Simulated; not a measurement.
# CH9BSSi2: trial inputs and their diagnosis

Aim: try 3 inputs for CH9BSSi2 as typed, read how each ends, and find what has to change.

Computed with an electronic-structure code, Gaussian basis. Level: the settings change from run to run.

### 1 The molecule

The geometry comes from an earlier relaxation with PBE0-D4 in a triple-zeta def2 set; it is a stationary point, not always the lowest conformer.

SMILES `B[SiH2]CS[SiH3]`, 14 atoms, charge 0, spin multiplicity 1.

Atoms are counted from 1 here; the program's logs count them from 0.

Bond lengths: B1–Si2 2.011 Å, B1–H6 1.197 Å, B1–H7 1.197 Å, Si2–C3 1.887 Å, Si2–H8 1.490 Å, Si2–H9 1.493 Å, C3–S4 1.828 Å, C3–H10 1.093 Å, C3–H11 1.093 Å, S4–Si5 2.125 Å, Si5–H12 1.486 Å, Si5–H13 1.488 Å, Si5–H14 1.483 Å. Angles: Si2–B1–H6 119.5°, Si2–B1–H7 123.5°, H6–B1–H7 117.1°, B1–Si2–C3 114.7°, B1–Si2–H8 110.4°, B1–Si2–H9 106.8°, C3–Si2–H8 108.3°, C3–Si2–H9 108.9°, H8–Si2–H9 107.6°, Si2–C3–S4 112.9°, Si2–C3–H10 111.9°, Si2–C3–H11 109.7°, S4–C3–H10 110.1°, S4–C3–H11 105.5°, H10–C3–H11 106.4°, C3–S4–Si5 100.8°, S4–Si5–H12 113.1°, S4–Si5–H13 110.0° and more.

### 2 Attempt 1

The input, in.yaml:

```yaml
crystal:
  periodic: [true, true, true]
  atoms:
    - {symbol: B, position_ang: [-1.516896, 2.196961, 1.297064]}
    - {symbol: Si, position_ang: [-1.207212, 0.545416, 0.192799]}
    - {symbol: C, position_ang: [0.085390, -0.638451, 0.891332]}
    - {symbol: S, position_ang: [0.329877, -2.119862, -0.151224]}
    - {symbol: Si, position_ang: [1.742318, -1.386907, -1.559922]}
    - {symbol: H, position_ang: [-2.407926, 2.940954, 1.006764]}
    - {symbol: H, position_ang: [-0.836525, 2.501738, 2.233072]}
    - {symbol: H, position_ang: [-2.481969, -0.205077, 0.014166]}
    - {symbol: H, position_ang: [-0.762437, 1.006629, -1.155987]}
    - {symbol: H, position_ang: [1.042709, -0.140256, 1.064995]}
    - {symbol: H, position_ang: [-0.246762, -1.016346, 1.861622]}
    - {symbol: H, position_ang: [1.191548, -0.319310, -2.434835]}
    - {symbol: H, position_ang: [2.927996, -0.833859, -0.850236]}
    - {symbol: H, position_ang: [2.127086, -2.560731, -2.380911]}
basis:
  gaussian: {orbitals: cc-pVDZ}
magnetization: {spin_polarized: true, initial_magnetization: 2}
hamiltonian: {xc: {name: PBEsol}}
```

Run with:

```bash
dft run in.yaml --threads 4 --pin off --events-out ev --progress --plain --max-ram 10444MiB
```

Standard output:

```text
Error: YAML parse error: error: line 2 column 3: crystal: missing field `lattice` (a structure is typed as `lattice` and `atoms`, a molecule's as `atoms` in Å alone, or read from a run's directory, `checkpoint`)
 --> <input>:2:3
  |
1 | crystal:
2 |   periodic: [true, true, true]
  |   ^ crystal: missing field `lattice` (a structure is typed as `lattice` and `atoms`, a molecule's as `atoms` in Å alone, or read from a run's directory, `checkpoint`)
3 |   atoms:
4 |     - {symbol: B, position_ang: [-1.516896, 2.196961, 1.297064]}
  |
```

Run time: 0.05 s. Hardware: 4 threads of Arm Neoverse V2, shared host.

What is wrong: Refused before any calculation. The molecule is marked periodic without a cell. It also asks for charge 0 and multiplicity 3, another species or state than the molecule above. Cure: set periodic to false, or give a lattice, and set charge and spin to those of the species named.

### 3 Attempt 2

The input, in.yaml:

```yaml
crystal:
  periodic: [false, false, false]
  atoms:
    - {symbol: B, position_ang: [-2.866518, 4.151656, 2.451097]}
    - {symbol: Si, position_ang: [-2.281300, 1.030687, 0.364338]}
    - {symbol: C, position_ang: [0.161363, -1.206498, 1.684374]}
    - {symbol: S, position_ang: [0.623377, -4.005961, -0.285771]}
    - {symbol: Si, position_ang: [3.292505, -2.620875, -2.947826]}
    - {symbol: H, position_ang: [-4.550322, 5.557600, 1.902508]}
    - {symbol: H, position_ang: [-1.580803, 4.727601, 4.219897]}
    - {symbol: H, position_ang: [-4.690244, -0.387540, 0.026769]}
    - {symbol: H, position_ang: [-1.440798, 1.902254, -2.184499]}
    - {symbol: H, position_ang: [1.970436, -0.265046, 2.012550]}
    - {symbol: H, position_ang: [-0.466312, -1.920617, 3.517957]}
    - {symbol: H, position_ang: [2.251701, -0.603409, -4.601172]}
    - {symbol: H, position_ang: [5.533113, -1.575765, -1.606715]}
    - {symbol: H, position_ang: [4.019611, -4.839082, -4.499272]}
basis:
  gaussian: {orbitals: def2-mTZVPP}
hamiltonian: {xc: {name: PBE0}, dispersion: d4}
output: {forces: true}
```

The command is unchanged.

Standard output, cut to the lines that bear on the results:

```text
Functional definition: PBE0
  name "PBE0"
  cite "Adamo & Barone, J. Chem. Phys. 110, 6158 (1999) doi:10.1063/1.478522"
  cite "Perdew, Burke & Ernzerhof, Phys. Rev. Lett. 77, 3865 (1996) doi:10.1103/PhysRevLett.77.3865"
  parent pbe
[...]
1506 factors; integrals over basis functions are off by at most 5.5e-4 eV
[...]
mean field -28392.60016433 eV, -1043.4088108436 hartree, gradient 3.9e-6 eV, S^2 0.000000; 10 other end points of the search recorded, 0 dependent functions left out
[...]
reference -28392.60022438 eV, -1043.4088130503 hartree; 32, 32 occupied and 132, 132 virtual orbitals, 1506 factors
Total energy: -28392.83602057 eV, -1043.4174784004 hartree
Atom 0 at    -2.866518     4.151656     2.451097 Å, force    -0.280250     1.585540     1.000230 eV/Å
Atom 1 at    -2.281300     1.030687     0.364338 Å, force    -0.767616    -0.291035    -1.475608 eV/Å
[...]
Atom 4 at     3.292505    -2.620875    -2.947826 Å, force     0.694665     0.253591    -0.655306 eV/Å
Atom 5 at    -4.550322     5.557600     1.902508 Å, force     1.745693    -1.497692     0.537078 eV/Å
Atom 6 at    -1.580803     4.727601     4.219897 Å, force    -1.340260    -0.641736    -1.875648 eV/Å
Atom 7 at    -4.690244    -0.387540     0.026769 Å, force     1.727949     1.011492     0.210515 eV/Å
Atom 8 at    -1.440798     1.902254    -2.184499 Å, force    -0.617813    -0.646412     1.802355 eV/Å
Atom 9 at     1.970436    -0.265046     2.012550 Å, force    -2.805722    -1.573485    -0.372585 eV/Å
Atom 10 at    -0.466312    -1.920617     3.517957 Å, force     1.155272     1.126295    -2.829672 eV/Å
Atom 11 at     2.251701    -0.603409    -4.601172 Å, force     0.696235    -1.380583     1.130829 eV/Å
Atom 12 at     5.533113    -1.575765    -1.606715 Å, force    -1.518316    -0.715269    -0.905657 eV/Å
Atom 13 at     4.019611    -4.839082    -4.499272 Å, force    -0.493581     1.524471     1.061288 eV/Å
Dipole moment:    -0.043780     0.731369     0.051424 e Å
```

Wall time 9.5 s (4 threads of Arm Neoverse V2, shared host).

**Diagnosis.** It ended without an error, which proves nothing about the input. The coordinates are in bohr but typed as ångström. The shortest distance is 2.07 Å (C3–H11), against 1.09 Å in the relaxed molecule. Its energy is no property of the relaxed molecule. Fix: take the coordinates from the file in ångström.

### 4 Attempt 3

The input, in.yaml:

```yaml
crystal:
  periodic: [false, false, false]
  atoms:
    - {symbol: B, position_ang: [-1.516896, 2.196961, 1.297064]}
    - {symbol: Si, position_ang: [-1.207212, 0.545416, 0.192799]}
    - {symbol: C, position_ang: [0.085390, -0.638451, 0.891332]}
    - {symbol: S, position_ang: [0.329877, -2.119862, -0.151224]}
    - {symbol: Si, position_ang: [1.742318, -1.386907, -1.559922]}
    - {symbol: H, position_ang: [-2.407926, 2.940954, 1.006764]}
    - {symbol: H, position_ang: [-0.836525, 2.501738, 2.233072]}
    - {symbol: H, position_ang: [-2.481969, -0.205077, 0.014166]}
    - {symbol: H, position_ang: [-0.762437, 1.006629, -1.155987]}
    - {symbol: H, position_ang: [1.042709, -0.140256, 1.064995]}
    - {symbol: H, position_ang: [-0.246762, -1.016346, 1.861622]}
    - {symbol: H, position_ang: [1.191548, -0.319310, -2.434835]}
    - {symbol: H, position_ang: [2.927996, -0.833859, -0.850236]}
    - {symbol: H, position_ang: [2.127086, -2.560731, -2.380911]}
basis:
  gaussian: {orbitals: pcseg-2, point_charges: [{charge: -1.00, position_ang: [7.737, -0.640, 0.270]}]}
magnetization: {spin_polarized: true, initial_magnetization: 8}
hamiltonian: {xc: {name: B3LYP5}}
output: {forces: true}
```

Same command.

Standard output, cut to the lines that bear on the results:

```text
Functional definition: B3LYP5
  name "B3LYP5"
  cite "Stephens, Devlin, Chabalowski & Frisch, J. Phys. Chem. 98, 11623 (1994) doi:10.1021/j100096a001"
  cite "Becke, Phys. Rev. A 38, 3098 (1988) doi:10.1103/PhysRevA.38.3098"
  cite "Lee, Yang & Parr, Phys. Rev. B 37, 785 (1988) doi:10.1103/PhysRevB.37.785"
  cite "Vosko, Wilk & Nusair, Can. J. Phys. 58, 1200 (1980) doi:10.1139/p80-159"
[...]
1639 factors; their error is unknown
[...]
mean field -28424.37463404 eV, -1044.5765010678 hartree, gradient 1.3e-5 eV, S^2 20.012460; 10 other end points of the search recorded, 0 dependent functions left out
[...]
reference -28424.37500093 eV, -1044.5765145508 hartree; 36, 28 occupied and 252, 260 virtual orbitals, 1639 factors
Total energy: -28424.37500093 eV, -1044.5765145508 hartree
Atom 0 at    -1.516896     2.196961     1.297064 Å, force    -0.221799     0.294690     0.066309 eV/Å
[...]
Atom 4 at     1.742318    -1.386907    -1.559922 Å, force     3.259955     0.719146    -4.054704 eV/Å
Atom 5 at    -2.407926     2.940954     1.006764 Å, force    -0.525513     0.261494    -0.305280 eV/Å
Atom 6 at    -0.836525     2.501738     2.233072 Å, force     0.745964    -0.047269     0.836417 eV/Å
Atom 7 at    -2.481969    -0.205077     0.014166 Å, force    -0.344183    -0.534555     0.419672 eV/Å
Atom 8 at    -0.762437     1.006629    -1.155987 Å, force     0.214649     0.178244     0.109159 eV/Å
Atom 9 at     1.042709    -0.140256     1.064995 Å, force     0.503089     0.395679    -0.362572 eV/Å
Atom 10 at    -0.246762    -1.016346     1.861622 Å, force    -0.278898    -0.092071     0.421861 eV/Å
Atom 11 at     1.191548    -0.319310    -2.434835 Å, force    -0.307757     0.665830    -0.375560 eV/Å
Atom 12 at     2.927996    -0.833859    -0.850236 Å, force     0.873114     0.250589     0.278251 eV/Å
Atom 13 at     2.127086    -2.560731    -2.380911 Å, force     0.188959    -0.018338     0.158374 eV/Å
Dipole moment:     0.506489    -0.304743     0.276468 e Å
```

Run time: 52 s. Hardware: 4 threads of Arm Neoverse V2, shared host; peak memory 1.8 GiB.

What is wrong: It ended without an error, which proves nothing about the input. The spin is set far too high for this molecule. It asks for 8 unpaired electrons; the ground state has 0. Its energy belongs to an excited spin state, not the ground state. To mend it, set initial_magnetization back to that of the ground state, and remove the point charge.

### 5 How the tries ended

```csv
attempt,level,ended,cause,time
1,PBEsol/cc-pVDZ,refused,the molecule is marked periodic without a cell,0.05 s
2,PBE0/def2-mTZVPP,converged,the coordinates are in bohr but typed as ångström,9.5 s
3,B3LYP5/pcseg-2,converged,the spin is set far too high for this molecule,52 s
```

1 refused, 2 converged. A refusal costs next to no computing time. The dangerous case is the input that converges on a wrong geometry, charge, spin, basis or grid: often only a look at the input shows it.
